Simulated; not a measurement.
# CuAs2: structure types compared

2 trial structures of CuAs2 are relaxed, then compared.

Program: an electronic-structure code. Level of theory: DFT PBE, scalar-relativistic, plane waves, PAW. These are calculated values, not measurements.

## (1) Starting point

It takes space group I4/mmm (No. 139, tetragonal). Conventional cell: a = 4.267 Å, b = 4.267 Å, c = 6.066 Å, α = 90.00°, β = 90.00°, γ = 90.00°. Around Cu (site symmetry 4/mmm) lie 8 As at 2.62 Å. As (site symmetry -4m2) is surrounded by 4 Cu at 2.62 Å.

Coordinates:

```xyz
3
Lattice="-2.1334 2.1334 3.0331 2.1334 -2.1334 3.0331 2.1334 2.1334 -3.0331" Properties=species:S:1:pos:R:3 pbc="T T T"
Cu    0.0000    0.0000    0.0000
As    0.0000    2.1334    1.5165
As    2.1334    0.0000    1.5165
```

This is candidate A: structure listed in a database for this formula (I4/mmm, No. 139).

## (2) Probe: one point at the start (candidate A)

Contents of input.yaml:

```yaml
crystal:
  lattice:
    - [-2.133382, 2.133382, 3.033085]
    - [2.133382, -2.133382, 3.033085]
    - [2.133382, 2.133382, -3.033085]
  atoms:
    - { symbol: Cu, position: [0.0, 0.0, 0.0] }
    - { symbol: As, position: [0.75, 0.25, 0.5] }
    - { symbol: As, position: [0.25, 0.75, 0.5] }
basis:
  ecutwfc: 420
kpoints:
  mp_grid: { grid: [6, 6, 6] }
hamiltonian:
  xc: pbe
scf:
  occupations: { method: gaussian, width: 0.1 }
  lower_state_search: "off"
output:
  forces: true
  stress: true
  eigenvalues: true
```

Launch:

```sh
> dft run input.yaml --threads 1 --pin off --max-ram 2560MiB --backend cpu --events-out ev --progress --plain --runs-dir out
```

Log (excerpt; [...] marks lines left out):

```text
Warning: RAYON_NUM_THREADS=1 ignored (pool sized by the plan → 1); use --threads N
[...]
Pseudopotentials: kind: paw
Pseudopotential: Cu, paw, valence charge 19, recommended cutoff 420 eV (normal), Cu.paw
Pseudopotential: As, paw, valence charge 15, recommended cutoff 420 eV (normal), As.paw
Functional definition: PBE
[...]
Crystal: 3 atoms, lattice volume = 55.218 Å³
Basis set: ecut = 420 eV, 1067 PW (Γ), exchange–correlation on 60×60×60 points (8 copies of the dense FFT grid, shifted against one another)
Bands: 30, of which v1, the nominal top of the filled ones, is band 25 counted from 1 (24 counted from 0)
Symmetry: 16 space group operations
Space group: I4/mmm (ITA 139), of the structure as read, at distance tolerance 3.8e-5 Å
[...]
SCF iter   7: F=-16336.981141 eV  HF=-16336.981141 eV  |F-HF|=6.18e-9  |Δ(HF+E_count)|=  7.46e-10  Δρ=4.71e-6  dr2=7.54e-9  ethr=2.04e-10  ⟨swp⟩=4.0  Hψ=2834  notcnv=0
[...]
SCF converged after 7 iterations
Free energy (F): -16336.981141 eV
[...]
E sigma→0 (E₀):  -16336.976005 eV
Entropy (-TS):   -0.010272 eV (-3.424 meV/atom)
Fermi energy:    12.142490 eV
[...]
--- Forces (eV/Å), atoms counted from 1 ---
  atom   1  Cu    -0.00000000     0.00000000     0.00000000
  atom   2  As     0.00000000    -0.00000000     0.00000000
  atom   3  As    -0.00000000    -0.00000000     0.00000000
[...]
--- Stress (GPa, compression-positive) ---
       -0.026158       0.000000      -0.000000
        0.000000      -0.026158      -0.000000
        0.000000       0.000000      -0.262137
  P = ⅓ Tr σ = -0.1048 GPa (-1.048 kbar)
--- Band table (eV; the first three rows and the last of 30) ---
[...]
```

Wall time 2.6 s (1 thread of Arm Neoverse V2, shared host); peak memory 0.34 GiB.

From the probe: pressure -0.1 GPa, largest force 0.00 eV/Å, gap on this mesh none (metal). The gap decides the next run's mesh: 16×16×16 points.

## (3) Relaxing cell and atoms (candidate A)

input.yaml: that of step 2 with these lines changed.

```diff
@@ -12,3 +12,3 @@
 kpoints:
-  mp_grid: { grid: [6, 6, 6] }
+  mp_grid: { grid: [16, 16, 16] }
 hamiltonian:
@@ -17,3 +17,2 @@
   occupations: { method: gaussian, width: 0.1 }
-  lower_state_search: "off"
 output:
@@ -22 +21,6 @@
   eigenvalues: true
+relax:
+  adjacent_minimum: "off"
+  f_tol: 0.01
+  max_steps: 80
+  cell: { stress_tol: 0.05 }
```

Launch:

```sh
> dft run input.yaml --threads 1 --pin off --max-ram 2560MiB --backend cpu --events-out ev --progress --plain --runs-dir out
```

Log:

```text
Warning: RAYON_NUM_THREADS=1 ignored (pool sized by the plan → 1); use --threads N
Engine: dft, aarch64-unknown-linux-gnu
Pseudopotentials: kind: paw
Pseudopotential: Cu, paw, valence charge 19, recommended cutoff 420 eV (normal), Cu.paw
Pseudopotential: As, paw, valence charge 15, recommended cutoff 420 eV (normal), As.paw
Functional definition: PBE
  parameter kappa = 0.804
  parameter beta = 0.06672455060314922
  exchange = pbe_x(kappa = kappa, mu = beta*pi^2/3)
  correlation = pbe_c(beta = beta)
Crystal: 3 atoms, lattice volume = 55.218 Å³
Basis set: ecut = 420 eV, 1067 PW (Γ), exchange–correlation on 60×60×60 points (8 copies of the dense FFT grid, shifted against one another)
Bands: 30, of which v1, the nominal top of the filled ones, is band 25 counted from 1 (24 counted from 0)
Symmetry: 16 space group operations
Space group: I4/mmm (ITA 139), of the structure as read, at distance tolerance 3.8e-5 Å
k-points: 349 of 4096
Non-local potential: Cu, projectors of the file, l = 0: 3, l = 1: 2, l = 2: 3, l = 3: 1
Non-local potential: As, projectors of the file, l = 0: 2, l = 1: 2, l = 2: 3, l = 3: 1
PAW form: soft (Blöchl's): semilocal exchange-correlation on the pseudo side does not see the compensation charge
PAW one-centre angular grid: Cu, 590 points (default); XC on 64 Gauss nodes
PAW one-centre angular grid: As, 590 points (default); XC on 64 Gauss nodes
Initial density: superposition of atomic densities (neutral atoms: chi_scale 0, normalization atom), corrected by the library's trained network
Initial wavefunctions: pseudopotential atomic-orbital guess
Functional: x = pbe(κ = 0.804, μ = 0.2195149727645171), c = pbe(β = 0.06672455060314922)
SCF iter   1: F=—  HF=-16336.981419 eV  |F-HF|=—  |Δ(HF+E_count)|=         —  Δρ=5.80e-3  dr2=1.22e-2  ethr=1.77e-3  ⟨swp⟩=4.9  Hψ=37280  notcnv=0
preconditioner: auto → LDOS  [metal: Δε(μ)=0.009 eV  Ē_g=9.056 eV  σ=0.100 eV  W_gap=0.05  n_scr=14 (ndim 8)  ℏωp=22.9 eV  f_vac=0.046  D(μ)=1.27/eV (n_scr^D=8)  β→1.0]
SCF iter   2: F=—  HF=-16336.981158 eV  |F-HF|=—  |Δ(HF+E_count)|=   2.61e-4  Δρ=3.81e-3  dr2=3.91e-3  ethr=2.50e-5  ⟨swp⟩=2.0  Hψ=21054  notcnv=0
SCF iter   3: F=—  HF=-16336.980480 eV  |F-HF|=—  |Δ(HF+E_count)|=   6.78e-4  Δρ=2.75e-3  dr2=2.74e-3  ethr=7.98e-6  ⟨swp⟩=2.0  Hψ=18675  notcnv=0
SCF iter   4: F=—  HF=-16336.980142 eV  |F-HF|=—  |Δ(HF+E_count)|=   3.37e-4  Δρ=1.26e-3  dr2=5.70e-4  ethr=5.58e-6  ⟨swp⟩=1.2  Hψ=10131  notcnv=0
SCF iter   5: F=—  HF=-16336.980046 eV  |F-HF|=—  |Δ(HF+E_count)|=   9.58e-5  Δρ=2.60e-4  dr2=2.48e-5  ethr=1.16e-6  ⟨swp⟩=2.0  Hψ=11483  notcnv=0
SCF iter   6: F=—  HF=-16336.980036 eV  |F-HF|=—  |Δ(HF+E_count)|=   1.04e-5  Δρ=1.96e-5  dr2=8.51e-8  ethr=2.04e-10  ⟨swp⟩=6.4  Hψ=49938  notcnv=0
SCF iter   7: F=-16336.980036 eV  HF=-16336.980036 eV  |F-HF|=6.20e-9  |Δ(HF+E_count)|=   7.75e-8  Δρ=4.54e-6  dr2=3.85e-9  ethr=1.74e-10  ⟨swp⟩=2.5  Hψ=34331  notcnv=0
SCF 1 converged in 7 iterations: F = -16336.980036 eV  dr2 = 3.85e-9
relax step   1: F+E_penalty+E_count = -16336.98003615 eV  Δ(F+E_penalty+E_count) = +0.000e0 eV  max|allowed force component| = 5.782e-19 eV/Å  Δτ_max = 0.0000 Å  P = +0.157 GPa  Ω = 55.218 Å³  (7 SCF iters, dr2 threshold 1.00e-7 eV, accepted)
Crystal: 3 atoms, lattice volume = 55.327 Å³
Initial density: handed on by an earlier stage of this run
Initial wavefunctions: those handed on with the density
iter 1 solved again at ethr=1.53e-7 eV; its pass at ethr=3.10e-3 eV (dr2=7.50e-5 eV) is discarded
SCF iter   1: F=—  HF=-16336.980136 eV  |F-HF|=—  |Δ(HF+E_count)|=         —  Δρ=4.03e-4  dr2=6.71e-5  ethr=1.53e-7  ⟨swp⟩=2.0  Hψ=46802  notcnv=0
preconditioner: auto → LDOS  [metal: Δε(μ)=0.006 eV  Ē_g=9.074 eV  σ=0.100 eV  W_gap=0.04  n_scr=14 (ndim 8)  ℏωp=22.9 eV  f_vac=0.049  D(μ)=1.25/eV (n_scr^D=8)  β→1.0]
SCF iter   2: F=—  HF=-16336.980130 eV  |F-HF|=—  |Δ(HF+E_count)|=   6.22e-6  Δρ=3.02e-4  dr2=2.55e-5  ethr=1.37e-7  ⟨swp⟩=2.0  Hψ=17799  notcnv=0
SCF iter   3: F=—  HF=-16336.980126 eV  |F-HF|=—  |Δ(HF+E_count)|=   4.43e-6  Δρ=1.28e-4  dr2=6.22e-6  ethr=5.20e-8  ⟨swp⟩=2.0  Hψ=18717  notcnv=0
SCF iter   4: F=—  HF=-16336.980125 eV  |F-HF|=—  |Δ(HF+E_count)|=   1.01e-6  Δρ=2.54e-5  dr2=2.43e-7  ethr=1.27e-8  ⟨swp⟩=2.0  Hψ=11825  notcnv=0
SCF iter   5: F=-16336.980125 eV  HF=-16336.980125 eV  |F-HF|=3.40e-10  |Δ(HF+E_count)|=   2.99e-8  Δρ=2.18e-6  dr2=1.74e-9  ethr=2.35e-10  ⟨swp⟩=4.0  Hψ=32942  notcnv=0
SCF 2 converged in 5 iterations: F = -16336.980125 eV  dr2 = 1.74e-9
relax step   2: F+E_penalty+E_count = -16336.98012470 eV  Δ(F+E_penalty+E_count) = -8.855e-5 eV  max|allowed force component| = 1.446e-18 eV/Å  Δτ_max = 0.0000 Å  P = -0.020 GPa  Ω = 55.327 Å³  energy of the carried Pulay correction = -2.958e-5 eV  (5 SCF iters, dr2 threshold 1.15e-7 eV, accepted)
Crystal: 3 atoms, lattice volume = 55.325 Å³
iter 1 solved again at ethr=1.05e-8 eV; its pass at ethr=3.10e-3 eV (dr2=5.12e-6 eV) is discarded
SCF iter   1: F=—  HF=-16336.980162 eV  |F-HF|=—  |Δ(HF+E_count)|=         —  Δρ=7.51e-5  dr2=2.31e-6  ethr=1.05e-8  ⟨swp⟩=3.0  Hψ=55581  notcnv=0
preconditioner: auto → LDOS  [metal: Δε(μ)=0.018 eV  Ē_g=9.069 eV  σ=0.100 eV  W_gap=0.10  n_scr=14 (ndim 8)  ℏωp=22.9 eV  f_vac=0.049  D(μ)=1.25/eV (n_scr^D=8)  β→1.0]
SCF iter   2: F=—  HF=-16336.980160 eV  |F-HF|=—  |Δ(HF+E_count)|=   2.17e-6  Δρ=1.57e-5  dr2=9.85e-8  ethr=4.72e-9  ⟨swp⟩=2.0  Hψ=14056  notcnv=0
SCF iter   3: F=-16336.980160 eV  HF=-16336.980160 eV  |F-HF|=1.34e-8  |Δ(HF+E_count)|=   1.98e-8  Δρ=6.12e-6  dr2=1.42e-8  ethr=3.90e-11  ⟨swp⟩=5.1  Hψ=43734  notcnv=0
SCF 3 converged in 3 iterations: F = -16336.980160 eV  dr2 = 1.42e-8
relax step   3: F+E_penalty+E_count = -16336.98016029 eV  Δ(F+E_penalty+E_count) = -3.559e-5 eV  max|allowed force component| = 4.337e-19 eV/Å  Δτ_max = 0.0000 Å  P = -0.016 GPa  Ω = 55.325 Å³  energy of the carried Pulay correction = -2.878e-5 eV  (3 SCF iters, dr2 threshold 1.91e-8 eV, accepted)
Initial wavefunctions: pseudopotential atomic-orbital guess (no wavefunctions were taken with the density)
iter 1 solved again at ethr=1.12e-8 eV; its pass at ethr=3.10e-3 eV (dr2=5.47e-6 eV) is discarded
SCF iter   1: F=—  HF=-16336.980119 eV  |F-HF|=—  |Δ(HF+E_count)|=         —  Δρ=1.05e-4  dr2=1.38e-7  ethr=1.12e-8  ⟨swp⟩=3.7  Hψ=69032  notcnv=0
preconditioner: auto → LDOS  [metal: Δε(μ)=0.017 eV  Ē_g=9.069 eV  σ=0.100 eV  W_gap=0.10  n_scr=14 (ndim 8)  ℏωp=22.9 eV  f_vac=0.048  D(μ)=1.25/eV (n_scr^D=8)  β→1.0]
SCF iter   2: F=—  HF=-16336.980189 eV  |F-HF|=—  |Δ(HF+E_count)|=   7.05e-5  Δρ=1.71e-5  dr2=9.56e-8  ethr=2.82e-10  ⟨swp⟩=2.0  Hψ=18676  notcnv=0
SCF iter   3: F=—  HF=-16336.980189 eV  |F-HF|=—  |Δ(HF+E_count)|=   5.11e-8  Δρ=1.22e-5  dr2=4.32e-8  ethr=1.95e-10  ⟨swp⟩=2.0  Hψ=19018  notcnv=0
SCF iter   4: F=—  HF=-16336.980189 eV  |F-HF|=—  |Δ(HF+E_count)|=   2.71e-8  Δρ=4.26e-6  dr2=5.16e-9  ethr=8.82e-11  ⟨swp⟩=2.0  Hψ=11946  notcnv=0
SCF iter   5: F=—  HF=-16336.980189 eV  |F-HF|=—  |Δ(HF+E_count)|=   5.74e-9  Δρ=1.05e-6  dr2=3.09e-10  ethr=1.05e-11  ⟨swp⟩=2.0  Hψ=12377  notcnv=0
SCF iter   6: F=-16336.980189 eV  HF=-16336.980189 eV  |F-HF|=0.00e0  |Δ(HF+E_count)|=  4.40e-10  Δρ=1.47e-7  dr2=6.12e-12  ethr=1.00e-12  ⟨swp⟩=4.8  Hψ=51233  notcnv=0
SCF 4 converged in 6 iterations: F = -16336.980189 eV  dr2 = 6.12e-12
relax step   4: F+E_penalty+E_count = -16336.98018928 eV  Δ(F+E_penalty+E_count) = -2.899e-5 eV  max|allowed force component| = 8.674e-19 eV/Å  Δτ_max = 0.0000 Å  P = -0.016 GPa  Ω = 55.325 Å³  stress off target by 2.85e-2 GPa  SCF on the basis re-selected at this cell (its energy is not comparable with the rows above)  (6 SCF iters)
basis re-selected at this cell: Δ(F+E_penalty+E_count) = -2.899e-5 eV, ΔP = -0.000 GPa vs the last step (what re-selecting the basis moved, of the pressure what is left beyond the Pulay correction that the steps carried, after the strain that the cell walked since its last selection, with what the two solves' SCF thresholds leave and, on support functions, any second-order correction that the steps lacked; it is no measure of the basis error at this ecutwfc). This SCF's stress stands 2.85e-2 GPa from its target on what of the cell is left free (relax.cell.stress_tol is 5.00e-2 GPa) and its largest allowed force component is 8.67e-19 eV/Å (relax.f_tol is 1.00e-2 eV/Å): within both
SCF converged after 6 iterations
Free energy (F): -16336.980189 eV
Harris-Foulkes:  -16336.980189 eV  (|F-HF|=0.00e0)
Internal energy: -16336.973936 eV  (E = F + TS)
E sigma→0 (E₀):  -16336.977063 eV
Entropy (-TS):   -0.006254 eV (-2.085 meV/atom)
Fermi energy:    11.958397 eV
--- Per-component energies (eV) ---
  E_band       = -890.352839
  E_kinetic    = 502.873446
  E_local      = -8240.023353  (includes V_loc(G=0)·N_el)
  E_nonlocal   = -950.944789
  E_hartree    = 4028.516147
  E_xc         = -247.512612
  E_vxc        = -273.273877  (∫ρ·V_xc dr)
  E_paw        = -5332.008200  (= ΣΔE_a)
  E_vpaw       = 13.982923  (= ΣTr[D̂ρ^β])
  E_aug_tail   = 0.000299  (compensation charges beyond the density's cutoff)
  E_ewald      = -6097.874874
  E_smearing   = -0.006254  (= −TS)
  E_closure    = -0.000000  (closes the sum)
  Σ components = -16336.980189   (vs F -16336.980189, Δ=0.00e0)
--- Forces (eV/Å), atoms counted from 1 ---
  atom   1  Cu     0.00000000     0.00000000     0.00000000
  atom   2  As     0.00000000     0.00000000     0.00000000
  atom   3  As    -0.00000000    -0.00000000     0.00000000
  max |Σ_I F_I| component: 4.73e-30 eV/Å
--- Stress (GPa, compression-positive) ---
       -0.009850       0.000000       0.000000
        0.000000      -0.009850      -0.000000
        0.000000       0.000000      -0.028544
  P = ⅓ Tr σ = -0.0161 GPa (-0.161 kbar)
--- Band table (eV; the first three rows and the last of 349) ---
  k-point 0: bands = ["-101.3280", "-58.7011", "-58.7011", "-58.7011", "-24.2002", "-24.2000", "-24.1876", "-24.1875", "-24.1875", "-24.1703", "-24.1702", "-24.1702", "-24.1522", "-24.1522", "-2.0421", "4.2626", "7.1294", "7.1294", "7.1315", "8.4985", "8.4991", "11.3704", "11.3704", "11.3756", "13.0428", "13.0551", "13.0551", "15.6621", "15.6655", "15.6655"]
  k-point 1: bands = ["-101.3280", "-58.7011", "-58.7011", "-58.7011", "-24.2000", "-24.1990", "-24.1876", "-24.1873", "-24.1872", "-24.1706", "-24.1705", "-24.1702", "-24.1534", "-24.1522", "-1.9877", "4.0833", "7.1305", "7.1326", "7.3342", "8.4772", "8.5029", "11.1123", "11.1175", "11.4593", "12.4587", "13.2298", "13.2422", "15.4348", "15.9014", "15.9047"]
  k-point 2: bands = ["-101.3280", "-58.7011", "-58.7011", "-58.7011", "-24.1999", "-24.1957", "-24.1877", "-24.1862", "-24.1861", "-24.1715", "-24.1714", "-24.1701", "-24.1568", "-24.1523", "-1.8259", "3.6745", "7.1352", "7.1375", "7.7965", "8.3997", "8.5152", "10.5769", "10.5818", "11.2535", "11.7464", "13.5911", "13.6036", "14.9586", "16.5754", "16.5785"]
  k-point 348: bands = ["-101.3281", "-58.7012", "-58.7011", "-58.7011", "-24.1990", "-24.1890", "-24.1836", "-24.1785", "-24.1785", "-24.1780", "-24.1780", "-24.1695", "-24.1695", "-24.1527", "0.1582", "1.9675", "4.8739", "7.3520", "7.3520", "8.3041", "8.3041", "8.5766", "8.6119", "9.1868", "13.3384", "15.6395", "15.6395", "16.4161", "20.4105", "20.8094"]
--- Relaxed structure (3 steps of the walk, 3 accepted, 1 SCFs on fresh bases) ---
  F+E_penalty+E_count = -16336.98018928 eV   max|allowed force component| = 8.674e-19 eV/Å   (the final SCF, on the basis selected at the relaxed cell)
  cell:  # Å, volume = 55.3248 Å³
    - [-2.138142351101268, 2.138142351101268, 3.025428174370051]
    - [2.138142351101268, -2.138142351101268, 3.025428174370051]
    - [2.138142351101268, 2.138142351101268, -3.025428174370051]
  atoms:
    - { symbol: Cu, position: [-9.403740283753078e-37, 4.701870141876537e-37, -4.7018701418765404e-37] }
    - { symbol: As, position: [0.75, 0.24999999999999997, 0.5] }
    - { symbol: As, position: [0.24999999999999997, 0.75, 0.5] }
```

It took 1.8 min on 1 thread of Arm Neoverse V2, shared host; peak memory 0.69 GiB.

Step by step:

| step | E - E(step 1) (eV/cell) | largest force component (eV/Å) | pressure (GPa) | volume (Å³) |
| --- | --- | --- | --- | --- |
| 1 | 0.0000 | 0.0000 | 0.16 | 55.22 |
| 2 | -0.0001 | 0.0000 | -0.02 | 55.33 |
| 3 | -0.0001 | 0.0000 | -0.02 | 55.32 |
| 4 | -0.0002 | 0.0000 | -0.02 | 55.32 |

Step 1 is the start. Step 4 repeats the geometry before it on a plane-wave basis chosen anew for that cell, so its energy need not be comparable with the rows above.

Lengths and angles in the start's conventional setting:

|  | before | after | change |
| --- | --- | --- | --- |
| a (Å) | 4.267 | 4.276 | +0.2 % |
| b (Å) | 4.267 | 4.276 | +0.2 % |
| c (Å) | 6.066 | 6.051 | -0.3 % |
| volume (Å³/atom) | 18.41 | 18.44 | +0.2 % |
| shortest distance (Å) | 2.617 | 2.619 | +0.1 % |
| space group (0.01 Å) | I4/mmm | Fm-3m | changed |

Forces and stress were held to the start's 16 operations: a distortion of lower symmetry was not tested.

## (4) Changed: mp_grid.grid [11, 11, 11], occupations.method fermi_dirac, occupations.width 0.025

Contents of input.yaml:

```yaml
crystal:
  lattice:
    - [-2.1381423511, 2.1381423511, 3.0254281744]
    - [2.1381423511, -2.1381423511, 3.0254281744]
    - [2.1381423511, 2.1381423511, -3.0254281744]
  atoms:
    - { symbol: Cu, position: [0.0, 0.0, 0.0] }
    - { symbol: As, position: [0.75, 0.25, 0.5] }
    - { symbol: As, position: [0.25, 0.75, 0.5] }
basis:
  ecutwfc: 420
kpoints:
  mp_grid: { grid: [11, 11, 11] }
hamiltonian:
  xc: pbe
scf:
  occupations: { method: fermi_dirac, width: 0.025 }
output:
  forces: true
  eigenvalues: true
  stress: true
```

Launch:

```sh
> dft run input.yaml --threads 1 --pin off --max-ram 2560MiB --backend cpu --events-out ev --progress --plain --runs-dir out
```

Log (excerpt; [...] marks lines left out):

```text
Warning: RAYON_NUM_THREADS=1 ignored (pool sized by the plan → 1); use --threads N
[...]
Pseudopotentials: kind: paw
Pseudopotential: Cu, paw, valence charge 19, recommended cutoff 420 eV (normal), Cu.paw
Pseudopotential: As, paw, valence charge 15, recommended cutoff 420 eV (normal), As.paw
Functional definition: PBE
[...]
Crystal: 3 atoms, lattice volume = 55.325 Å³
[...]
Fermi energy:    11.924370 eV
[...]
--- Forces (eV/Å), atoms counted from 1 ---
  atom   1  Cu    -0.00000000     0.00000000     0.00000000
  atom   2  As     0.00000000    -0.00000000     0.00000000
  atom   3  As     0.00000000    -0.00000000     0.00000000
[...]
--- Stress (GPa, compression-positive) ---
       -0.007084       0.000000       0.000000
        0.000000      -0.007084       0.000000
        0.000000       0.000000      -0.038325
  P = ⅓ Tr σ = -0.0175 GPa (-0.175 kbar)
--- Band table (eV; the first three rows and the last of 126) ---
[...]
```

Wall time 10 s (1 thread of Arm Neoverse V2, shared host); peak memory 0.42 GiB.

| run | ending | energy change | pressure (GPa) | gap (eV) | force (eV/Å) | cycles | time |
| --- | --- | --- | --- | --- | --- | --- | --- |
| step 3 | converged | 0 | 0.0 | 0.00 | 0.00 | - | 1.8 min |
| variant | converged | -1.2 meV/atom (σ→0) | 0.0 | 0.00 | 0.00 | 9 | 10 s |

Changing the k-point mesh and smearing moves the energy by -1.2 meV/atom (σ→0 values). More than one kind of setting changed, and this run alone doesn't tell their shares apart.

## (5) Candidate B: structure listed in a database for this formula (I4/mcm, No. 140)

The structure is tetragonal, space group I4/mcm (No. 140). The conventional cell has a = 6.175 Å, b = 6.175 Å, c = 5.294 Å, α = 90.00°, β = 90.00°, γ = 90.00°. Cu (site symmetry 422) has 2 Cu at 2.65 Å and 8 As at 2.70 Å as nearest neighbours. Around As (site symmetry m2m) lie 1 As at 2.58 Å and 4 Cu at 2.70 Å.

```
CELL_PARAMETERS angstrom
-3.08725 3.08725 2.64703
3.08725 -3.08725 2.64703
3.08725 3.08725 -2.64703
ATOMIC_POSITIONS crystal
Cu 0.75000 0.75000 0.00000
Cu 0.25000 0.25000 0.00000
As 0.14783 0.64783 0.79565
As 0.64783 0.85217 0.50000
As 0.35217 0.14783 0.50000
As 0.85217 0.35217 0.20435
```

## (6) Quick check of gap, pressure and forces (candidate B)

Contents of input.yaml:

```yaml
crystal:
  lattice:
    - [-3.0872513765, 3.0872513765, 2.6470298934]
    - [3.0872513765, -3.0872513765, 2.6470298934]
    - [3.0872513765, 3.0872513765, -2.6470298934]
  atoms:
    - { symbol: Cu, position: [0.75, 0.75, 0.0] }
    - { symbol: Cu, position: [0.25, 0.25, 0.0] }
    - { symbol: As, position: [0.147826, 0.647826, 0.795652] }
    - { symbol: As, position: [0.647826, 0.852174, 0.5] }
    - { symbol: As, position: [0.352174, 0.147826, 0.5] }
    - { symbol: As, position: [0.852174, 0.352174, 0.204348] }
basis:
  ecutwfc: 420
kpoints:
  mp_grid: { grid: [4, 4, 4] }
hamiltonian:
  xc: pbe
scf:
  occupations: { method: gaussian, width: 0.1 }
  lower_state_search: "off"
output:
  forces: true
  stress: true
  eigenvalues: true
```

Launch:

```sh
> dft run input.yaml --threads 1 --pin off --max-ram 2560MiB --backend cpu --events-out ev --progress --plain --runs-dir out
```

Log (excerpt; [...] marks lines left out):

```text
Warning: RAYON_NUM_THREADS=1 ignored (pool sized by the plan → 1); use --threads N
[...]
Pseudopotentials: kind: paw
Pseudopotential: Cu, paw, valence charge 19, recommended cutoff 420 eV (normal), Cu.paw
Pseudopotential: As, paw, valence charge 15, recommended cutoff 420 eV (normal), As.paw
Functional definition: PBE
[...]
Crystal: 6 atoms, lattice volume = 100.917 Å³
[...]
  atom   3  As    -0.29533947    -0.29533947     0.00000000
  atom   4  As     0.29533947    -0.29533947     0.00000000
  atom   5  As    -0.29533947     0.29533947     0.00000000
  atom   6  As     0.29533947     0.29533947     0.00000000
[...]
--- Stress (GPa, compression-positive) ---
       -0.384160       0.000000       0.000000
        0.000000      -0.384160       0.000000
        0.000000       0.000000       3.098284
  P = ⅓ Tr σ = 0.7767 GPa (7.767 kbar)
--- Band table (eV; the first three rows and the last of 13) ---
[...]
```

Wall time 4.7 s (1 thread of Arm Neoverse V2, shared host); peak memory 0.39 GiB.

The probe gives pressure 0.8 GPa, largest force 0.42 eV/Å, gap on this mesh none (metal). By this gap the next run takes a mesh of 10×10×10.

(Part 1 of 2 ends here.)
